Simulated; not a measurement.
# GdScOs3: a trial structure relaxed

The task: take a trial cell of GdScOs3 to zero force and stress.

Program: an electronic-structure code. Level of theory: DFT PBE, scalar-relativistic, plane waves, PAW. These are calculated values, not measurements.

## 1. Starting point

It takes space group Pm-3m (No. 221, cubic). The conventional cell has a = 4.228 Å, b = 4.228 Å, c = 4.228 Å, α = 90.00°, β = 90.00°, γ = 90.00°. Around Gd (site symmetry m-3m) lie 12 Os at 2.99 Å. Sc (site symmetry m-3m) is surrounded by 6 Os at 2.11 Å. Os (site symmetry 4/mmm) has 2 Sc at 2.11 Å in its first shell of neighbours.

Structure file:

```cif
data_structure
_symmetry_space_group_name_H-M 'P 1'
_symmetry_Int_Tables_number 1
_cell_length_a 4.2283
_cell_length_b 4.2283
_cell_length_c 4.2283
_cell_angle_alpha 90.000
_cell_angle_beta 90.000
_cell_angle_gamma 90.000
_cell_volume 75.60
loop_
_atom_site_label
_atom_site_type_symbol
_atom_site_fract_x
_atom_site_fract_y
_atom_site_fract_z
_atom_site_occupancy
Gd1 Gd 0.00000 0.00000 0.00000 1
Sc1 Sc 0.50000 0.50000 0.50000 1
Os1 Os 0.50000 0.00000 0.50000 1
Os2 Os 0.50000 0.50000 0.00000 1
Os3 Os 0.00000 0.50000 0.50000 1
```

Recipe of the guess: species swapped into a database cell of SrTiO3 (Pm-3m, No. 221), with Gd on the Sr sites, Sc on the Ti sites and Os on the O sites. Lengths come from tabulated atomic sizes and are only a guess.

## 2. Probe: one point on a coarse mesh

Input file input.yaml:

```yaml
crystal:
  lattice:
    - [4.22831762, 0.0, 0.0]
    - [0.0, 4.22831762, 0.0]
    - [0.0, 0.0, 4.22831762]
  atoms:
    - { symbol: Gd, position: [0.0, 0.0, 0.0], spin: 7.0 }
    - { symbol: Sc, position: [0.5, 0.5, 0.5] }
    - { symbol: Os, position: [0.5, 0.0, 0.5] }
    - { symbol: Os, position: [0.5, 0.5, 0.0] }
    - { symbol: Os, position: [0.0, 0.5, 0.5] }
basis:
  ecutwfc: 420
kpoints:
  mp_grid: { grid: [4, 4, 4] }
hamiltonian:
  xc: pbe
scf:
  occupations: { method: gaussian, width: 0.1 }
  lower_state_search: "off"
output:
  forces: true
  stress: true
  eigenvalues: true
  populations: true
magnetization:
  spin_polarized: true
```

Command:

```sh
$ dft run input.yaml --threads 1 --pin off --max-ram 2560MiB --backend cpu --events-out ev --progress --plain --runs-dir out
```

Standard output (excerpt; [...] marks lines left out):

```text
Warning: RAYON_NUM_THREADS=1 ignored (pool sized by the plan → 1); use --threads N
Gd: projections on atomic orbitals take those of the free atom [Kr 4d10] 4f7 5s2 5p6 5d1 6s2, of charge +0.00 (hamiltonian.pseudopotentials.projection_atoms); the dataset's partial waves leave at most 2.5e-4 of an orbital's norm unspanned inside its sphere
[...]
Pseudopotentials: kind: paw
Pseudopotential: Gd, paw, valence charge 18, recommended cutoff 420 eV (normal), Gd.paw
Pseudopotential: Sc, paw, valence charge 11, recommended cutoff 420 eV (normal), Sc.paw
Pseudopotential: Os, paw, valence charge 16, recommended cutoff 420 eV (normal), Os.paw
Functional definition: PBE
[...]
Crystal: 5 atoms, lattice volume = 75.597 Å³
Basis set: ecut = 420 eV, 1419 PW (Γ), exchange–correlation on 60×60×60 points (8 copies of the dense FFT grid, shifted against one another)
Bands: 51, of which v1, the nominal top of the filled ones, is band 39 counted from 1 (38 counted from 0)
Symmetry: 48 space group operations
Space group: Pm-3m (ITA 221), of the structure as read, at distance tolerance 4.2e-5 Å
Magnetic group: BNS 221.92 (UNI 1594), of the structure as read, at distance tolerance 4.2e-5 Å
k-points: 10 of 64
[...]
Starting moments: Σ|m| = 7 μB on 1 of 5 sites
[...]
SCF converged after 16 iterations
Magnetization: 6.9265 μB (41.9633 up, 35.0367 down)
Absolute magnetization: 7.1182 μB (∫|ρ↑−ρ↓|, with the PAW one-centre terms)
Spin contamination: 0.1581 ħ² per cell (⟨S²⟩ above its minimum at these occupations)
Per-site moments (μB) at R_I (Å): [(6.92293257540068, 1.2333222256214325), (-0.0014012122798263676, 0.8720905091250002), (-0.023245392379393222, 0.8720905091250002), (-0.023245392379393562, 0.8720905091250002), (-0.02324539237939359, 0.8720905091250002)]
Free energy (F): -45610.466098 eV
[...]
E sigma→0 (E₀):  -45610.454661 eV
Entropy (-TS):   -0.022875 eV (-4.575 meV/atom)
Fermi energy:    22.367569 eV
[...]
--- Forces (eV/Å), atoms counted from 1 ---
  atom   1  Gd     0.00000000     0.00000000     0.00000000
  atom   2  Sc    -0.00000000    -0.00000000     0.00000000
  atom   3  Os    -0.00000000    -0.00000000    -0.00000000
  atom   4  Os     0.00000000    -0.00000000    -0.00000000
  atom   5  Os     0.00000000     0.00000000    -0.00000000
[...]
--- Stress (GPa, compression-positive) ---
       67.505704       0.000000       0.000000
        0.000000      67.505704      -0.000000
        0.000000      -0.000000      67.505704
  P = ⅓ Tr σ = 67.5057 GPa (675.057 kbar)
--- Band table (eV; the first three rows and the last of 20) ---
[...]
--- Löwdin populations: 5 sites ---
  site symbol       q [e]    m [muB]
     0     Gd     18.1960     7.0245
     1     Sc     11.5958    -0.0046
     2     Os     15.6297    -0.0314
     3     Os     15.6297    -0.0314
     4     Os     15.6297    -0.0314
  spilling = 0.004143 (of n_electrons = 77.000000)
```

It took 10 s on 1 thread of Intel Xeon Platinum 8259CL at 2.50GHz (Skylake/Cascade Lake), shared host; peak memory 0.48 GiB.

Site by site:

```
atom  moment in the atom's sphere (μB)  Löwdin electrons
 Gd1                              6.92             18.20
 Sc2                              0.00             11.60
 Os3                             -0.02             15.63
 Os4                             -0.02             15.63
 Os5                             -0.02             15.63
```

The Löwdin counts miss 0.32 of the 77 electrons, which the atomic orbitals do not span, so they are no charges.

Read-out: pressure 67.5 GPa, largest force 0.00 eV/Å, gap on this mesh none (metal). A guess like this is first relaxed loosely on the coarse mesh.

## 3. Coarse relaxation

Edit input.yaml of step 2 so:

```diff
@@ -27 +27,6 @@
   spin_polarized: true
+relax:
+  adjacent_minimum: "off"
+  f_tol: 0.04
+  max_steps: 70
+  cell: { stress_tol: 0.4 }
```

Command:

```sh
$ dft run input.yaml --threads 1 --pin off --max-ram 2560MiB --backend cpu --events-out ev --progress --plain --runs-dir out
```

Standard output:

```text
Warning: RAYON_NUM_THREADS=1 ignored (pool sized by the plan → 1); use --threads N
Gd: projections on atomic orbitals take those of the free atom [Kr 4d10] 4f7 5s2 5p6 5d1 6s2, of charge +0.00 (hamiltonian.pseudopotentials.projection_atoms); the dataset's partial waves leave at most 2.5e-4 of an orbital's norm unspanned inside its sphere
Engine: dft, x86_64-unknown-linux-gnu
Pseudopotentials: kind: paw
Pseudopotential: Gd, paw, valence charge 18, recommended cutoff 420 eV (normal), Gd.paw
Pseudopotential: Sc, paw, valence charge 11, recommended cutoff 420 eV (normal), Sc.paw
Pseudopotential: Os, paw, valence charge 16, recommended cutoff 420 eV (normal), Os.paw
Functional definition: PBE
  parameter kappa = 0.804
  parameter beta = 0.06672455060314922
  exchange = pbe_x(kappa = kappa, mu = beta*pi^2/3)
  correlation = pbe_c(beta = beta)
Crystal: 5 atoms, lattice volume = 75.597 Å³
Basis set: ecut = 420 eV, 1419 PW (Γ), exchange–correlation on 60×60×60 points (8 copies of the dense FFT grid, shifted against one another)
Bands: 51, of which v1, the nominal top of the filled ones, is band 39 counted from 1 (38 counted from 0)
Symmetry: 48 space group operations
Space group: Pm-3m (ITA 221), of the structure as read, at distance tolerance 4.2e-5 Å
Magnetic group: BNS 221.92 (UNI 1594), of the structure as read, at distance tolerance 4.2e-5 Å
k-points: 10 of 64
Non-local potential: Gd, projectors of the file, l = 0: 3, l = 1: 2, l = 2: 2, l = 3: 3
Non-local potential: Sc, projectors of the file, l = 0: 3, l = 1: 2, l = 2: 3, l = 3: 1
Non-local potential: Os, projectors of the file, l = 0: 3, l = 1: 2, l = 2: 2, l = 3: 1
PAW form: soft (Blöchl's): semilocal exchange-correlation on the pseudo side does not see the compensation charge
PAW one-centre angular grid: Gd, 590 points (default); XC on 64 Gauss nodes
PAW one-centre angular grid: Sc, 590 points (default); XC on 64 Gauss nodes
PAW one-centre angular grid: Os, 590 points (default); XC on 64 Gauss nodes
Initial density: superposition of atomic densities (chi_scale 0.1, normalization cell, long waves kept (reshape's long-wave potential 0.00 eV rms))
Starting moments: Σ|m| = 7 μB on 1 of 5 sites
Initial wavefunctions: pseudopotential atomic-orbital guess
Functional: x = pbe(κ = 0.804, μ = 0.2195149727645171), c = pbe(β = 0.06672455060314922)
SCF iter   1: F=—  HF=-45610.609800 eV  |F-HF|=—  |Δ(HF+E_count)|=         —  Δρ=1.94e-1 (↑1.53e-1 ↓1.94e-1)  dr2=1.72e1  dr2_m=1.85e1  M=6.813 μB ∫|m|=7.428 μB  β_m=1.00  ethr=3.10e-3  ⟨swp⟩=5.3  Hψ=3385  notcnv=0  defer=3
preconditioner: auto → Kerker (q_TF=auto, 2.737 Å⁻¹)  [metal: Δε(μ)=0.069 eV  Ē_g=7.818 eV  σ=0.100 eV  W_gap=0.37  n_scr=26 (ndim 8)  ℏωp=28.0 eV  f_vac=0.000  D(μ)=6.30/eV (n_scr^D=80)]
spin=Collinear: Kerker preconditioning applied to the charge; magnetization (m = ρ↑ − ρ↓) channel mixes plain (no charge-response kernel on spin).
SCF iter   2: F=—  HF=-45605.113909 eV  |F-HF|=—  |Δ(HF+E_count)|=    5.50e0  Δρ=3.39e-2 (↑3.14e-2 ↓3.39e-2)  dr2=3.73e0  dr2_m=1.78e-1  M=6.639 μB ∫|m|=7.284 μB  β_m=0.30  ethr=3.10e-3  ⟨swp⟩=2.5  Hψ=1950  notcnv=0  defer=84
preconditioner: auto → Resta (q_TF=auto, 2.737 Å⁻¹)  ε∞=8.9  [insulator: Δε(μ)=0.114 eV  Ē_g=10.666 eV  σ=0.100 eV  W_gap=0.53  n_scr=26 (ndim 8)  ℏωp=29.9 eV  f_vac=0.000  D(μ)=4.29/eV (n_scr^D=32)  ε∞_Penn≈8.9]
spin=Collinear: Resta preconditioning applied to the charge; magnetization (m = ρ↑ − ρ↓) channel mixes plain (no charge-response kernel on spin).
SCF iter   3: F=—  HF=-45607.853860 eV  |F-HF|=—  |Δ(HF+E_count)|=    2.74e0  Δρ=2.39e-2 (↑1.32e-2 ↓2.39e-2)  dr2=8.90e-1  dr2_m=1.23e-1  M=6.863 μB ∫|m|=7.281 μB  β_m=1.00  ethr=3.10e-3  ⟨swp⟩=2.9  Hψ=1721  notcnv=0  defer=82
SCF iter   4: F=—  HF=-45608.917037 eV  |F-HF|=—  |Δ(HF+E_count)|=    1.06e0  Δρ=9.53e-3 (↑9.24e-3 ↓9.53e-3)  dr2=3.88e-1  dr2_m=1.33e-3  M=6.888 μB ∫|m|=7.201 μB  β_m=0.30  ethr=1.16e-3  ⟨swp⟩=2.1  Hψ=1563  notcnv=0  defer=78
SCF iter   5: F=—  HF=-45609.691508 eV  |F-HF|=—  |Δ(HF+E_count)|=   7.74e-1  Δρ=2.71e-3 (↑2.71e-3 ↓2.38e-3)  dr2=7.59e-3  dr2_m=2.06e-3  M=6.884 μB ∫|m|=7.163 μB  β_m=1.00  ethr=5.05e-4  ⟨swp⟩=2.5  Hψ=1745  notcnv=0  defer=87
SCF iter   6: F=—  HF=-45610.076394 eV  |F-HF|=—  |Δ(HF+E_count)|=   3.85e-1  Δρ=1.52e-3 (↑1.52e-3 ↓1.50e-3)  dr2=4.03e-3  dr2_m=1.68e-4  M=6.897 μB ∫|m|=7.132 μB  β_m=1.00  ethr=9.85e-6  ⟨swp⟩=2.0  Hψ=1763  notcnv=0  defer=90
SCF iter   7: F=—  HF=-45610.271829 eV  |F-HF|=—  |Δ(HF+E_count)|=   1.95e-1  Δρ=4.89e-4 (↑4.89e-4 ↓4.20e-4)  dr2=2.73e-4  dr2_m=5.10e-5  M=6.908 μB ∫|m|=7.123 μB  β_m=1.00  ethr=5.23e-6  ⟨swp⟩=2.0  Hψ=1541  notcnv=0  defer=90
SCF iter   8: F=—  HF=-45610.368734 eV  |F-HF|=—  |Δ(HF+E_count)|=   9.69e-2  Δρ=3.25e-4 (↑3.25e-4 ↓3.02e-4)  dr2=1.31e-4  dr2_m=1.71e-5  M=6.914 μB ∫|m|=7.118 μB  β_m=1.00  ethr=3.55e-7  ⟨swp⟩=2.9  Hψ=1623  notcnv=0  defer=90
SCF iter   9: F=—  HF=-45610.417984 eV  |F-HF|=—  |Δ(HF+E_count)|=   4.93e-2  Δρ=1.95e-4 (↑1.95e-4 ↓1.87e-4)  dr2=6.39e-5  dr2_m=1.06e-5  M=6.918 μB ∫|m|=7.117 μB  β_m=0.30  ethr=1.70e-7  ⟨swp⟩=2.6  Hψ=1638  notcnv=0  defer=90
Mixer restart at iter 9: flushing history
spin-set hold released at iteration 9 (settled: charge residual and site-moment steps within their bounds): the magnetisation degrees of freedom join the quasi-Newton model from the next iteration; the mixer history was flushed
SCF iter  10: F=—  HF=-45610.442021 eV  |F-HF|=—  |Δ(HF+E_count)|=   2.40e-2  Δρ=2.01e-4 (↑1.62e-4 ↓2.01e-4)  dr2=5.71e-5  dr2_m=1.30e-5  M=6.920 μB ∫|m|=7.118 μB  β_m=0.65  ethr=8.30e-8  ⟨swp⟩=2.0  Hψ=1613  notcnv=0  defer=90
SCF iter  11: F=—  HF=-45610.466386 eV  |F-HF|=—  |Δ(HF+E_count)|=   2.44e-2  Δρ=2.28e-4 (↑8.33e-5 ↓2.28e-4)  dr2=7.00e-5  dr2_m=6.19e-6  M=6.924 μB ∫|m|=7.117 μB  β_m=0.62  ethr=7.41e-8  ⟨swp⟩=3.0  Hψ=2066  notcnv=0  defer=90
SCF iter  12: F=—  HF=-45610.466329 eV  |F-HF|=—  |Δ(HF+E_count)|=   5.66e-5  Δρ=2.16e-4 (↑2.16e-4 ↓1.31e-4)  dr2=9.37e-5  dr2_m=3.70e-6  M=6.925 μB ∫|m|=7.118 μB  β_m=0.57  ethr=7.41e-8  ⟨swp⟩=2.2  Hψ=1672  notcnv=0  defer=90
SCF iter  13: F=—  HF=-45610.466101 eV  |F-HF|=—  |Δ(HF+E_count)|=   2.28e-4  Δρ=8.50e-5 (↑8.50e-5 ↓4.61e-5)  dr2=1.13e-5  dr2_m=1.06e-6  M=6.925 μB ∫|m|=7.117 μB  β_m=0.78  ethr=7.41e-8  ⟨swp⟩=2.0  Hψ=1372  notcnv=0  defer=90
SCF iter  14: F=—  HF=-45610.466098 eV  |F-HF|=—  |Δ(HF+E_count)|=   2.31e-6  Δρ=2.03e-5 (↑2.03e-5 ↓1.36e-5)  dr2=4.16e-7  dr2_m=1.42e-7  M=6.926 μB ∫|m|=7.117 μB  β_m=0.89  ethr=1.47e-8  ⟨swp⟩=2.0  Hψ=1340  notcnv=0  defer=90
SCF iter  15: F=—  HF=-45610.466098 eV  |F-HF|=—  |Δ(HF+E_count)|=   8.36e-8  Δρ=9.64e-6 (↑6.15e-6 ↓9.64e-6)  dr2=1.14e-7  dr2_m=2.15e-8  M=6.926 μB ∫|m|=7.116 μB  β_m=0.85  ethr=5.40e-10  ⟨swp⟩=2.0  Hψ=1535  notcnv=0  defer=90
SCF iter  16: F=-45610.466098 eV  HF=-45610.466098 eV  |F-HF|=5.82e-11  |Δ(HF+E_count)|=   9.95e-9  Δρ=3.07e-6 (↑3.07e-6 ↓2.14e-6)  dr2=2.34e-9  dr2_m=4.33e-9  M=6.927 μB ∫|m|=7.116 μB  ethr=1.30e-10  ⟨swp⟩=10.8  Hψ=4337  notcnv=0
SCF 1 converged in 16 iterations: F = -45610.466098 eV  dr2 = 2.34e-9
relax step   1: F+E_penalty+E_count = -45610.46609837 eV  Δ(F+E_penalty+E_count) = +0.000e0 eV  max|allowed force component| = 5.469e-29 eV/Å  Δτ_max = 0.0000 Å  P = +67.506 GPa  Ω = 75.597 Å³  (16 SCF iters, dr2 threshold 1.00e-7 eV, accepted)
[... from here on, the SCF cycles and remarks between the steps are left out ...]
relax step   2: F+E_penalty+E_count = -45613.71381260 eV  Δ(F+E_penalty+E_count) = -3.248e0 eV  max|allowed force component| = 4.092e-29 eV/Å  Δτ_max = 0.0000 Å  P = +26.573 GPa  Ω = 87.200 Å³  energy of the carried Pulay correction = -4.735e-3 eV  (9 SCF iters, dr2 threshold 5.00e-7 eV, accepted)
relax step   3: F+E_penalty+E_count = -45614.70104059 eV  Δ(F+E_penalty+E_count) = -9.872e-1 eV  max|allowed force component| = 1.983e-29 eV/Å  Δτ_max = 0.0000 Å  P = +7.939 GPa  Ω = 96.819 Å³  energy of the carried Pulay correction = -8.181e-3 eV  (10 SCF iters, dr2 threshold 5.00e-7 eV, accepted)
relax step   4: F+E_penalty+E_count = -45614.83233045 eV  Δ(F+E_penalty+E_count) = -1.313e-1 eV  max|allowed force component| = 1.628e-29 eV/Å  Δτ_max = 0.0000 Å  P = +1.176 GPa  Ω = 101.587 Å³  energy of the carried Pulay correction = -9.754e-3 eV  (11 SCF iters, dr2 threshold 5.00e-7 eV, accepted)
relax step   5: F+E_penalty+E_count = -45614.83535895 eV  Δ(F+E_penalty+E_count) = -3.029e-3 eV  max|allowed force component| = 1.047e-29 eV/Å  Δτ_max = 0.0000 Å  P = -0.045 GPa  Ω = 102.536 Å³  energy of the carried Pulay correction = -1.006e-2 eV  (7 SCF iters, dr2 threshold 5.00e-7 eV, accepted)
relax step   6: F+E_penalty+E_count = -45614.89746144 eV  Δ(F+E_penalty+E_count) = -6.210e-2 eV  max|allowed force component| = 1.954e-29 eV/Å  Δτ_max = 0.0000 Å  P = +1.275 GPa  Ω = 102.536 Å³  stress off target by 1.27e0 GPa  SCF on the basis re-selected at this cell (its energy is not comparable with the rows above)  (8 SCF iters)
relax step   7: F+E_penalty+E_count = -45614.90172328 eV  Δ(F+E_penalty+E_count) = -4.262e-3 eV  max|allowed force component| = 3.914e-29 eV/Å  Δτ_max = 0.0000 Å  P = +0.192 GPa  Ω = 103.539 Å³  energy of the carried Pulay correction = -3.001e-4 eV  (6 SCF iters, dr2 threshold 5.00e-7 eV, accepted)
relax step   8: F+E_penalty+E_count = -45614.90200365 eV  Δ(F+E_penalty+E_count) = -2.804e-4 eV  max|allowed force component| = 2.524e-29 eV/Å  Δτ_max = 0.0000 Å  P = +0.185 GPa  Ω = 103.539 Å³  stress off target by 1.85e-1 GPa  SCF on the basis re-selected at this cell (its energy is not comparable with the rows above)  (7 SCF iters)
basis re-selected at this cell: Δ(F+E_penalty+E_count) = -2.804e-4 eV, ΔP = -0.007 GPa vs the last step (what re-selecting the basis moved, of the pressure what is left beyond the Pulay correction that the steps carried, after the strain that the cell walked since its last selection, with what the two solves' SCF thresholds leave and, on support functions, any second-order correction that the steps lacked; it is no measure of the basis error at this ecutwfc). This SCF's stress stands 1.85e-1 GPa from its target on what of the cell is left free (relax.cell.stress_tol is 4.00e-1 GPa) and its largest allowed force component is 2.52e-29 eV/Å (relax.f_tol is 4.00e-2 eV/Å): within both
SCF converged after 7 iterations
Magnetization: 6.4630 μB (41.7315 up, 35.2685 down)
Absolute magnetization: 7.6842 μB (∫|ρ↑−ρ↓|, with the PAW one-centre terms)
Spin contamination: 0.6144 ħ² per cell (⟨S²⟩ above its minimum at these occupations)
Per-site moments (μB) at R_I (Å): [(6.985326301693789, 1.3696522413762997), (0.0012866753520597023, 0.9684903877445356), (-0.15793402752618413, 0.9684903877445356), (-0.15793402752618346, 0.9684903877445356), (-0.1579340275261839, 0.9684903877445356)]
Free energy (F): -45614.902004 eV
Harris-Foulkes:  -45614.902004 eV  (|F-HF|=1.56e-9)
Internal energy: -45614.863478 eV  (E = F + TS)
E sigma→0 (E₀):  -45614.882741 eV
Entropy (-TS):   -0.038526 eV (-7.705 meV/atom)
Fermi energy:    15.241447 eV
--- Per-component energies (eV) ---
  E_band       = -680.364440
  E_kinetic    = 2364.532190
  E_local      = -6543.633089  (includes V_loc(G=0)·N_el)
  E_nonlocal   = 372.428927
  E_hartree    = 2605.478508
  E_xc         = -1134.635754
  E_vxc        = -1229.772430  (∫ρ·V_xc dr)
  E_paw        = -34444.505161  (= ΣΔE_a)
  E_vpaw       = -854.875062  (= ΣTr[D̂ρ^β])
  E_aug_tail   = -0.000203  (compensation charges beyond the density's cutoff)
  E_ewald      = -8834.528896
  E_smearing   = -0.038526  (= −TS)
  E_closure    = -0.000000  (closes the sum)
  Σ components = -45614.902004   (vs F -45614.902004, Δ=0.00e0)
--- Forces (eV/Å), atoms counted from 1 ---
  atom   1  Gd     0.00000000     0.00000000    -0.00000000
  atom   2  Sc    -0.00000000     0.00000000    -0.00000000
  atom   3  Os    -0.00000000     0.00000000    -0.00000000
  atom   4  Os     0.00000000     0.00000000    -0.00000000
  atom   5  Os    -0.00000000     0.00000000     0.00000000
  max |Σ_I F_I| component: 1.84e-29 eV/Å
--- Stress (GPa, compression-positive) ---
        0.185280       0.000000       0.000000
        0.000000       0.185280      -0.000000
        0.000000      -0.000000       0.185280
  P = ⅓ Tr σ = 0.1853 GPa (1.853 kbar)
--- Band table (eV; the first three rows and the last of 20) ---
  k-point 0 ↑: bands = ["-69.8047", "-69.7989", "-69.7989", "-31.6085", "-29.5194", "-29.5194", "-29.5194", "-29.1663", "-29.1663", "-29.1663", "-29.1608", "-29.1608", "-29.1608", "-29.0933", "-10.4168", "-10.4168", "-10.4168", "-6.4489", "-6.4489", "-6.4489", "9.0817", "11.3454", "11.3454", "11.3454", "11.3920", "11.3922", "11.3922", "11.3922", "11.3966", "11.3966", "11.3966", "12.0111", "12.0111", "12.7531", "12.7531", "12.7758", "14.4436", "14.4436", "14.4436", "16.3277", "16.3277", "16.3277", "16.4628", "17.5380", "17.5380", "17.5380", "17.5915", "17.5915", "20.4916", "20.4916", "20.4916"]
[... 3 lines left out ...]
--- Relaxed structure (6 steps of the walk, 6 accepted, 2 SCFs on fresh bases) ---
  F+E_penalty+E_count = -45614.90200365 eV   max|allowed force component| = 2.524e-29 eV/Å   (the final SCF, on the basis selected at the relaxed cell)
  cell:  # Å, volume = 103.5390 Å³
    - [4.695710970882597, -4.377478269430155e-33, -4.108650548026103e-33]
    - [-3.350315632423629e-33, 4.695710970882597, 2.5679065925163143e-34]
    - [-3.081487911019577e-33, 2.5679065925163143e-34, 4.695710970882597]
  atoms:
    - { symbol: Gd, position: [-5.2783923565479025e-36, 2.3723111719494097e-37, 4.744622343070299e-37] }
    - { symbol: Sc, position: [0.5, 0.5, 0.5] }
    - { symbol: Os, position: [0.5, -7.710011307178673e-37, 0.5] }
    - { symbol: Os, position: [0.5, 0.5, -2.0697889914953963e-47] }
    - { symbol: Os, position: [2.0757722752110632e-36, 0.5, 0.5] }
--- Löwdin populations: 5 sites ---
  site symbol       q [e]    m [muB]
     0     Gd     17.8233     7.0775
     1     Sc     11.1788     0.0218
     2     Os     15.8596    -0.2184
     3     Os     15.8596    -0.2184
     4     Os     15.8596    -0.2184
  spilling = 0.005443 (of n_electrons = 77.000000)
```

Run time: 79 s. Hardware: 1 thread of Intel Xeon Platinum 8259CL at 2.50GHz (Skylake/Cascade Lake), shared host; peak memory 0.54 GiB.

The steps of the relaxation:

| step | energy from step 1 (eV/cell) | largest force component (eV/Å) | pressure (GPa) | volume (Å³) |
| --- | --- | --- | --- | --- |
| 1 | 0.0000 | 0.0000 | 67.51 | 75.60 |
| 2 | -3.2477 | 0.0000 | 26.57 | 87.20 |
| 3 | -4.2349 | 0.0000 | 7.94 | 96.82 |
| 4 | -4.3662 | 0.0000 | 1.18 | 101.59 |
| 5 | -4.3693 | 0.0000 | -0.05 | 102.54 |
| 6 | -4.4314 | 0.0000 | 1.27 | 102.54 |
| 7 | -4.4356 | 0.0000 | 0.19 | 103.54 |
| 8 | -4.4359 | 0.0000 | 0.19 | 103.54 |

Step 1 is the start. Steps 6, 8 each repeat the geometry before them on a plane-wave basis chosen anew, so the energy can jump there without any move.

|  | before | after | change |
| --- | --- | --- | --- |
| a (Å) | 4.228 | 4.696 | +11.1 % |
| b (Å) | 4.228 | 4.696 | +11.1 % |
| c (Å) | 4.228 | 4.696 | +11.1 % |
| volume (Å³/atom) | 15.12 | 20.71 | +37.0 % |
| shortest distance (Å) | 2.114 | 2.348 | +11.1 % |
| space group (0.01 Å) | Pm-3m | Pm-3m | same |

The run keeps the 48 symmetry operations of the start, so it could not have lowered the symmetry.

Per atom:

| atom | moment in the atom's sphere (μB) | Löwdin electrons |
| --- | --- | --- |
| Gd1 | 6.99 | 17.82 |
| Sc2 | 0.00 | 11.18 |
| Os3 | -0.16 | 15.86 |
| Os4 | -0.16 | 15.86 |
| Os5 | -0.16 | 15.86 |

The Löwdin counts miss 0.42 of the 77 electrons, which the atomic orbitals do not span, so they are no charges.

[end of part 1 of 2]
